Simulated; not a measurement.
**NaGeH (singlet): correlated methods under varied settings at distance Ge1–Na2 = 9.872 Å**

What do other methods and options give for NaGeH (singlet) at this geometry, and how long do they take?

Computed with an electronic-structure code, Gaussian basis. Level: the settings change from run to run.

38 further runs of the same task are left out: 23 for a known fault of the program, 14 that didn't finish, 1 set aside as unsound or not needed. Runs told in other sessions of the task aren't counted.

## Step 1: The geometry

The geometry derives from a PBE0/def2-TZVP stationary point (not a proven minimum). One bond is set to the value named and the two fragments are kept rigid. No spin-orbit coupling is included. The filled d shell of Ge may be among the frozen orbitals whatever the setting's name suggests.

3 atoms, charge 0, spin multiplicity 1.

Atoms are counted from 1 here; the program's logs count them from 0.

Bond lengths: Ge1–H3 1.609 Å.

Coordinates:

```tsv
atom	x (Å)	y (Å)	z (Å)
Ge1	0.0000	-0.5838	3.3217
Na2	0.0000	-0.4387	-6.5492
H3	0.0000	1.0225	3.2276
```

## Step 2: MRCISD+Q(4,6)/6-31G

The input, in.yaml:

```yaml
crystal:
  periodic: [false, false, false]
  atoms:
    - {symbol: Ge, position_ang: [0.000000, -0.583807, 3.321688]}
    - {symbol: Na, position_ang: [0.000000, -0.438654, -6.549245]}
    - {symbol: H, position_ang: [0.000000, 1.022460, 3.227558]}
basis:
  gaussian: {orbitals: 6-31G}
correlation: {method: fic_mrcisd_q, electrons: outside_noble_gas, active_space: {window: {electrons: 4, orbitals: 6}}}
```

Run with:

```sh
$ dft run in.yaml --threads 1 --pin off --events-out ev --progress --plain --max-ram 2393MiB
```

The log of the run, shortened:

```text
Functional definition: HF
  name "HF"
  cite "Fock, Z. Phys. 61, 126 (1930) doi:10.1007/BF01340294"
  parent pbe
[...]
414 factors; integrals over basis functions are off by at most 6.0e-4 eV
[...]
mean field -60879.77618594 eV, -2237.2905090388 hartree, gradient 1.9e-6 eV, S^2 0.000000; 10 other end points of the search recorded, 0 dependent functions left out; unrestricted orbitals would lower it
reference -60879.77618594 eV, -2237.2905090388 hartree; 22, 22 occupied and 22, 22 virtual orbitals, 414 factors
state -60883.09449364 eV, -2237.4124545976 hartree
contracted CI cycle   1: correlation 0.00000000 eV, 0.0000000000 hartree, residual 5.37e0 eV
contracted CI cycle   2: correlation -0.65510476 eV, -0.0240746560 hartree, residual 1.63e0 eV
contracted CI cycle   3: correlation -0.70675380 eV, -0.0259727230 hartree, residual 6.05e-1 eV
contracted CI cycle   4: correlation -0.71429075 eV, -0.0262497008 hartree, residual 2.58e-1 eV
contracted CI cycle   5: correlation -0.71634815 eV, -0.0263253089 hartree, residual 1.33e-1 eV
contracted CI cycle   6: correlation -0.71681305 eV, -0.0263423939 hartree, residual 5.69e-2 eV
contracted CI cycle   7: correlation -0.71688112 eV, -0.0263448953 hartree, residual 2.07e-2 eV
contracted CI cycle   8: correlation -0.71688819 eV, -0.0263451551 hartree, residual 5.57e-3 eV
contracted CI cycle   9: correlation -0.71688878 eV, -0.0263451768 hartree, residual 1.79e-3 eV
contracted CI cycle  10: correlation -0.71688886 eV, -0.0263451796 hartree, residual 6.58e-4 eV
state -60883.09449364 eV, -2237.4124545976 hartree; corrected -60883.83246197 eV, -2237.4395744335 hartree
state -60883.09447098 eV, -2237.4124537647 hartree
contracted CI cycle   1: correlation 0.00000000 eV, 0.0000000000 hartree, residual 5.37e0 eV
contracted CI cycle   2: correlation -0.65507957 eV, -0.0240737303 hartree, residual 1.63e0 eV
contracted CI cycle   3: correlation -0.70670292 eV, -0.0259708533 hartree, residual 6.05e-1 eV
contracted CI cycle   4: correlation -0.71423590 eV, -0.0262476851 hartree, residual 2.58e-1 eV
contracted CI cycle   5: correlation -0.71629271 eV, -0.0263232716 hartree, residual 1.33e-1 eV
contracted CI cycle   6: correlation -0.71675743 eV, -0.0263403496 hartree, residual 5.69e-2 eV
contracted CI cycle   7: correlation -0.71682543 eV, -0.0263428486 hartree, residual 2.06e-2 eV
contracted CI cycle   8: correlation -0.71683249 eV, -0.0263431081 hartree, residual 5.57e-3 eV
contracted CI cycle   9: correlation -0.71683308 eV, -0.0263431298 hartree, residual 1.79e-3 eV
contracted CI cycle  10: correlation -0.71683316 eV, -0.0263431326 hartree, residual 6.64e-4 eV
state -60883.09447098 eV, -2237.4124537647 hartree; corrected -60883.83237673 eV, -2237.4395713012 hartree
state -60883.09449364 eV, -2237.4124545976 hartree; corrected -60883.83246197 eV, -2237.4395744335 hartree
Total energy: -60883.83246197 eV, -2237.4395744335 hartree
```

It took 9.5 s on 1 thread of INTEL XEON PLATINUM 8581C at 2.10GHz, shared host.

From the report: 225 determinants; active occupations 1.96, 1.00, 0.99, 0.03, 0.00, 0.00.

## Step 3: CCSD(T) on UHF/STO-3G

The input, in.yaml:

```yaml
crystal:
  periodic: [false, false, false]
  atoms:
    - {symbol: Ge, position_ang: [0.000000, -0.583807, 3.321688]}
    - {symbol: Na, position_ang: [0.000000, -0.438654, -6.549245]}
    - {symbol: H, position_ang: [0.000000, 1.022460, 3.227558]}
basis:
  gaussian: {orbitals: STO-3G}
magnetization: {spin_polarized: true, initial_magnetization: 0}
correlation: {method: ccsd_t, electrons: outside_noble_gas, diis_vectors: 1}
accuracy: high
```

Same command.

The log of the run, shortened:

```text
Functional definition: HF
  name "HF"
  cite "Fock, Z. Phys. 61, 126 (1930) doi:10.1007/BF01340294"
  parent pbe
[...]
335 factors; integrals over basis functions are off by at most 2.0e-8 eV
[...]
mean field -60188.54029177 eV, -2211.8880584648 hartree, gradient 1.2e-9 eV, S^2 1.003783; 16 other end points of the search recorded, 0 dependent functions left out
determinant -60188.54029177 eV, -2211.8880584648 hartree, with singles and doubles -60189.45784787 eV, -2211.9217780294 hartree
determinant -60188.54029099 eV, -2211.8880584358 hartree, with singles and doubles -60189.45784369 eV, -2211.9217778759 hartree
determinant -60187.66302625 eV, -2211.8558195513 hartree, with singles and doubles -60188.71351749 eV, -2211.8944243923 hartree
determinant -60186.23323825 eV, -2211.8032758117 hartree, with no singles and doubles
[...]
determinant -60187.66302625 eV, -2211.8558195513 hartree, with singles and doubles -60188.71351118 eV, -2211.8944241605 hartree
determinant -60188.54029177 eV, -2211.8880584648 hartree, with singles and doubles -60189.45807300 eV, -2211.9217863027 hartree
determinant -60188.54029099 eV, -2211.8880584358 hartree, with singles and doubles -60189.45806993 eV, -2211.9217861899 hartree
19 core orbitals not correlated, not the lowest: weight in the atoms' cores, before any rotation towards them, 0.841 or more for the frozen orbitals, at most 0.190 for the correlated occupied ones
reference -60188.54029177 eV, -2211.8880584648 hartree; 3, 3 occupied and 6, 6 virtual orbitals, 335 factors
second order -0.55454263 eV of doubles, -0.00000000 eV of singles
cycle   1  -0.91778309 eV  change   -1.9e-6 eV  update   1.1e-6
[...]
cycle  14  -0.91778448 eV  change   4.7e-10 eV  update  3.0e-10
perturbative correction -0.00062654 eV, -0.0000230250 hartree
Total energy: -60189.45870279 eV, -2211.9218094471 hartree
```

It took 3.5 s on 1 thread of INTEL XEON PLATINUM 8581C at 2.10GHz, shared host.

From the report: ⟨S²⟩ of the determinant 1.004 (pure singlet: 0.00); correlation -0.9184 eV; T1 0.007; largest double amplitude 0.10. The determinant of CCSD(T) (⟨S²⟩ 1.00) is far from a pure spin state, so its energy mixes those of several spin states; high orders of coupled cluster remove much of that, low ones don't.

## Step 4: MRCISD+Q(relaxed)(2,8)/6-31G

The input, in.yaml:

```yaml
crystal:
  periodic: [false, false, false]
  atoms:
    - {symbol: Ge, position_ang: [0.000000, -0.583807, 3.321688]}
    - {symbol: Na, position_ang: [0.000000, -0.438654, -6.549245]}
    - {symbol: H, position_ang: [0.000000, 1.022460, 3.227558]}
basis:
  gaussian: {orbitals: 6-31G}
correlation: {method: fic_mrcisd_q_relaxed, electrons: outside_noble_gas, active_space: {window: {electrons: 2, orbitals: 8}}}
scf: {lower_state_search: off}
```

Same command.

The log of the run, shortened:

```text
Functional definition: HF
  name "HF"
  cite "Fock, Z. Phys. 61, 126 (1930) doi:10.1007/BF01340294"
  parent pbe
[...]
414 factors; integrals over basis functions are off by at most 6.0e-4 eV
[...]
mean field -60879.77618594 eV, -2237.2905090388 hartree, gradient 1.9e-6 eV, S^2 0.000000; 0 other end points of the search recorded, 0 dependent functions left out
reference -60879.77618594 eV, -2237.2905090388 hartree; 22, 22 occupied and 22, 22 virtual orbitals, 414 factors
state -60882.53210596 eV, -2237.3917872315 hartree
contracted CI cycle   1: correlation 0.00000000 eV, 0.0000000000 hartree, residual 7.08e0 eV
contracted CI cycle   2: correlation -1.17551972 eV, -0.0431995530 hartree, residual 1.67e0 eV
contracted CI cycle   3: correlation -1.24284400 eV, -0.0456736747 hartree, residual 5.15e-1 eV
contracted CI cycle   4: correlation -1.24880990 eV, -0.0458929173 hartree, residual 1.48e-1 eV
contracted CI cycle   5: correlation -1.24942222 eV, -0.0459154199 hartree, residual 5.63e-2 eV
contracted CI cycle   6: correlation -1.24952795 eV, -0.0459193054 hartree, residual 2.75e-2 eV
contracted CI cycle   7: correlation -1.24955176 eV, -0.0459201803 hartree, residual 1.65e-2 eV
contracted CI cycle   8: correlation -1.24955859 eV, -0.0459204311 hartree, residual 5.60e-3 eV
contracted CI cycle   9: correlation -1.24955940 eV, -0.0459204609 hartree, residual 1.94e-3 eV
contracted CI cycle  10: correlation -1.24955949 eV, -0.0459204642 hartree, residual 5.65e-4 eV
state -60882.53210596 eV, -2237.3917872315 hartree; corrected -60883.84030736 eV, -2237.4398627465 hartree
WARN: 6 active orbitals are nearly empty or full. The corrections depend on them more than the energy does, and are more stable in an active space without them
Total energy: -60883.84030736 eV, -2237.4398627465 hartree
Checks for a lower state left out: stability, starts, cluster_reference, orbital_swaps, neighbouring_geometries, increment
```

Wall time 14 s (1 thread of INTEL XEON PLATINUM 8581C at 2.10GHz, shared host); peak memory 0.29 GiB.

From the report: 64 determinants; active occupations 1.00, 1.00, 0.00, 0.00, 0.00, 0.00, 0.00, 0.00. The report marks this result as in doubt.

## Step 5: CCSD on UHF/6-31G*

The input, in.yaml:

```yaml
crystal:
  periodic: [false, false, false]
  atoms:
    - {symbol: Ge, position_ang: [0.000000, -0.583807, 3.321688]}
    - {symbol: Na, position_ang: [0.000000, -0.438654, -6.549245]}
    - {symbol: H, position_ang: [0.000000, 1.022460, 3.227558]}
basis:
  gaussian: {orbitals: "6-31G*"}
magnetization: {spin_polarized: true, initial_magnetization: 0}
correlation: {method: ccsd, electrons: valence}
scf: {lower_state_search: light}
```

Launched as before.

The log of the run, shortened:

```text
Functional definition: HF
  name "HF"
  cite "Fock, Z. Phys. 61, 126 (1930) doi:10.1007/BF01340294"
  parent pbe
[...]
501 factors; integrals over basis functions are off by at most 5.0e-4 eV
[...]
mean field -60884.04747449 eV, -2237.4474759978 hartree, gradient 3.7e-10 eV, S^2 1.010517; 32 other end points of the search recorded, 0 dependent functions left out
determinant -60884.04747449 eV, -2237.4474759978 hartree, with singles and doubles -60890.38008995 eV, -2237.6801953236 hartree
determinant -60884.04746121 eV, -2237.4474755100 hartree, with singles and doubles -60890.38021650 eV, -2237.6801999741 hartree
determinant -60882.06242817 eV, -2237.3745268911 hartree, with singles and doubles -60888.38190037 eV, -2237.6067632109 hartree
determinant -60882.06240274 eV, -2237.3745259568 hartree, with singles and doubles -60888.38170641 eV, -2237.6067560831 hartree
[...]
determinant -60884.04747449 eV, -2237.4474759978 hartree, with singles and doubles -60890.38547565 eV, -2237.6803932444 hartree
determinant -60884.04746121 eV, -2237.4474755100 hartree, with singles and doubles -60890.38540691 eV, -2237.6803907185 hartree
determinant -60881.18166650 eV, -2237.3421594967 hartree, with singles and doubles -60889.52829144 eV, -2237.6488923058 hartree
determinant -60881.14429108 eV, -2237.3407859753 hartree, with singles and doubles -60889.51586538 eV, -2237.6484356566 hartree
determinant -60880.00228171 eV, -2237.2988179051 hartree, with no singles and doubles
10 core orbitals not correlated: weight in the atoms' cores, before any rotation towards them, 1.000 or more for the frozen orbitals, at most 0.000 for the correlated occupied ones
reference -60884.04747449 eV, -2237.4474759978 hartree; 12, 12 occupied and 34, 34 virtual orbitals, 501 factors
second order -6.21964018 eV of doubles, -0.00000000 eV of singles
cycle   1  -6.33799279 eV  change    8.4e-6 eV  update   4.0e-6
Total energy: -60890.38546727 eV, -2237.6803929367 hartree
```

Wall time 38 s (1 thread of INTEL XEON PLATINUM 8581C at 2.10GHz, shared host).

From the report: ⟨S²⟩ of the determinant 1.011 (pure singlet: 0.00); correlation -6.3380 eV; T1 0.008; largest double amplitude 0.07. The determinant of CCSD (⟨S²⟩ 1.01) is far from a pure spin state, so its energy mixes those of several spin states; that is harmless only where they are near-degenerate.

## Step 6: CASSCF(2,5)/6-31G

The input, in.yaml:

```yaml
crystal:
  periodic: [false, false, false]
  atoms:
    - {symbol: Ge, position_ang: [0.000000, -0.583807, 3.321688]}
    - {symbol: Na, position_ang: [0.000000, -0.438654, -6.549245]}
    - {symbol: H, position_ang: [0.000000, 1.022460, 3.227558]}
basis:
  gaussian: {orbitals: 6-31G}
correlation: {active_space: {window: {electrons: 2, orbitals: 5}}}
output: {forces: true}
```

The command is unchanged.

The log of the run, shortened:

```text
Functional definition: HF
  name "HF"
  cite "Fock, Z. Phys. 61, 126 (1930) doi:10.1007/BF01340294"
  parent pbe
[...]
414 factors; integrals over basis functions are off by at most 6.0e-4 eV
[...]
mean field -60879.77618594 eV, -2237.2905090388 hartree, gradient 2.9e-6 eV, S^2 0.000000; 10 other end points of the search recorded, 0 dependent functions left out
reference -60879.77618594 eV, -2237.2905090388 hartree; 22, 22 occupied and 22, 22 virtual orbitals, 414 factors
state -60882.53210169 eV, -2237.3917870747 hartree
[...]
Total energy: -60882.53210169 eV, -2237.3917870747 hartree
Atom 0 at     0.000000    -0.583807     3.321688 Å, force    -0.000003     0.000327    -0.000178 eV/Å
Atom 1 at     0.000000    -0.438654    -6.549245 Å, force    -0.000000    -0.000002     0.000154 eV/Å
Atom 2 at     0.000000     1.022460     3.227558 Å, force     0.000003    -0.000325     0.000023 eV/Å
Dipole moment:     0.000001     0.048548     0.000501 e Å
```

It took 23 s on 1 thread of INTEL XEON PLATINUM 8581C at 2.10GHz, shared host.

From the report: 25 determinants; active occupations 1.00, 1.00, 0.00, 0.00, 0.00.

## Step 7: BCCD(T) on UHF/def2-SVP

in.yaml, as its differences from that of step 6:

```diff
@@ -7,4 +7,7 @@
 basis:
-  gaussian: {orbitals: 6-31G}
-correlation: {active_space: {window: {electrons: 2, orbitals: 5}}}
+  gaussian: {orbitals: def2-SVP}
+magnetization: {spin_polarized: true, initial_magnetization: 0}
+correlation: {method: bccd_t, electrons: valence}
+accuracy: high
+scf: {lower_state_search: full}
 output: {forces: true}
```

Same command.

The log of the run, shortened:

```text
Functional definition: HF
  name "HF"
  cite "Fock, Z. Phys. 61, 126 (1930) doi:10.1007/BF01340294"
  parent pbe
[...]
782 factors; integrals over basis functions are off by at most 6.2e-9 eV
[...]
mean field -60883.36464312 eV, -2237.4223824079 hartree, gradient 2.7e-8 eV, S^2 1.011729; 38 other end points of the search recorded, 0 dependent functions left out
determinant -60883.36464312 eV, -2237.4223824079 hartree, with singles and doubles -60888.91869483 eV, -2237.6264900436 hartree
determinant -60883.36463324 eV, -2237.4223820449 hartree, with singles and doubles -60888.91871779 eV, -2237.6264908873 hartree
determinant -60881.15100015 eV, -2237.3410325291 hartree, with singles and doubles -60886.69983307 eV, -2237.5449483780 hartree
determinant -60881.14905246 eV, -2237.3409609528 hartree, with singles and doubles -60886.70007881 eV, -2237.5449574086 hartree
[...]
10 core orbitals not correlated: weight in the atoms' cores, before any rotation towards them, 1.000 or more for the frozen orbitals, at most 0.000 for the correlated occupied ones
reference -60883.36464312 eV, -2237.4223824079 hartree; 12, 12 occupied and 30, 30 virtual orbitals, 782 factors
second order -5.26700737 eV of doubles, -0.00000000 eV of singles
cycle   1  -5.53839664 eV  change    1.5e-2 eV  update   4.3e-3
[...]
cycle  21  -5.53367611 eV  change   3.4e-10 eV  update   2.0e-9
perturbative correction -0.16846164 eV, -0.0061908512 hartree
[...]
Total energy: -60889.06678088 eV, -2237.6319321054 hartree
Atom 0 at     0.000000    -0.583807     3.321688 Å, force     0.000000     0.214696    -0.012763 eV/Å
Atom 1 at     0.000000    -0.438654    -6.549245 Å, force     0.000000    -0.000003     0.000177 eV/Å
Atom 2 at     0.000000     1.022460     3.227558 Å, force    -0.000000    -0.214692     0.012587 eV/Å
Dipole moment:     0.000000     0.001573    -0.007920 e Å
```

It took 53 s on 1 thread of INTEL XEON PLATINUM 8581C at 2.10GHz, shared host; peak memory 0.41 GiB.

From the report: ⟨S²⟩ of the determinant 1.012 (pure singlet: 0.00); correlation -5.7021 eV; largest double amplitude 0.08. The determinant of BCCD(T) (⟨S²⟩ 1.01) is far from a pure spin state, so its energy mixes those of several spin states; that is harmless only where they are near-degenerate.

## Step 8: All runs side by side

Where basis and cores are those of an earlier FCI/6-31G run (-60883.8198 eV), and the records show the same count of frozen orbitals and kind of state, the miss against it is given; a blank cell means that this couldn't be shown. † marks a result that the program doubts.

```tsv
level	correlated	functions	energy (eV)	from FCI (meV)	time
MRCISD+Q(4,6)/6-31G	outside noble gas	44	-60883.8325	-12.7	9.5 s
CCSD(T) on UHF/STO-3G	outside noble gas	28	-60189.4587		3.5 s
MRCISD+Q(relaxed)(2,8)/6-31G †	outside noble gas	44	-60883.8403	-20.6	14 s
CCSD on UHF/6-31G*	valence	56	-60890.3855		38 s
CASSCF(2,5)/6-31G		44	-60882.5321	1287.6	23 s
BCCD(T) on UHF/def2-SVP	valence	52	-60889.0668		53 s
```

## Step 9: Results

| quantity | value |
| --- | --- |
| runs | 6 |
| quickest | CCSD(T) on UHF/STO-3G, 3.5 s |
| slowest | BCCD(T) on UHF/def2-SVP, 53 s |

Total energies in different bases, with other cores or another treatment of relativity can't be set against each other. «valence» and «outside noble gas» are the program's key words; the logs give how many orbitals each freezes, and for Ga to Kr the 3d shell needn't follow the word's plain sense. BCCD(T) on UHF/def2-SVP took 15 times as long as CCSD(T) on UHF/STO-3G; the jobs differ in more than the method. Among the correlated runs with a miss given, it spans -21 to -13 meV. Hartree-Fock, CASSCF and CASCI lack dynamic correlation by design.

Hardware used for the timed runs behind this: one thread of Intel Xeon Platinum 8581C. The machines were shared with other jobs. The program was a development build.
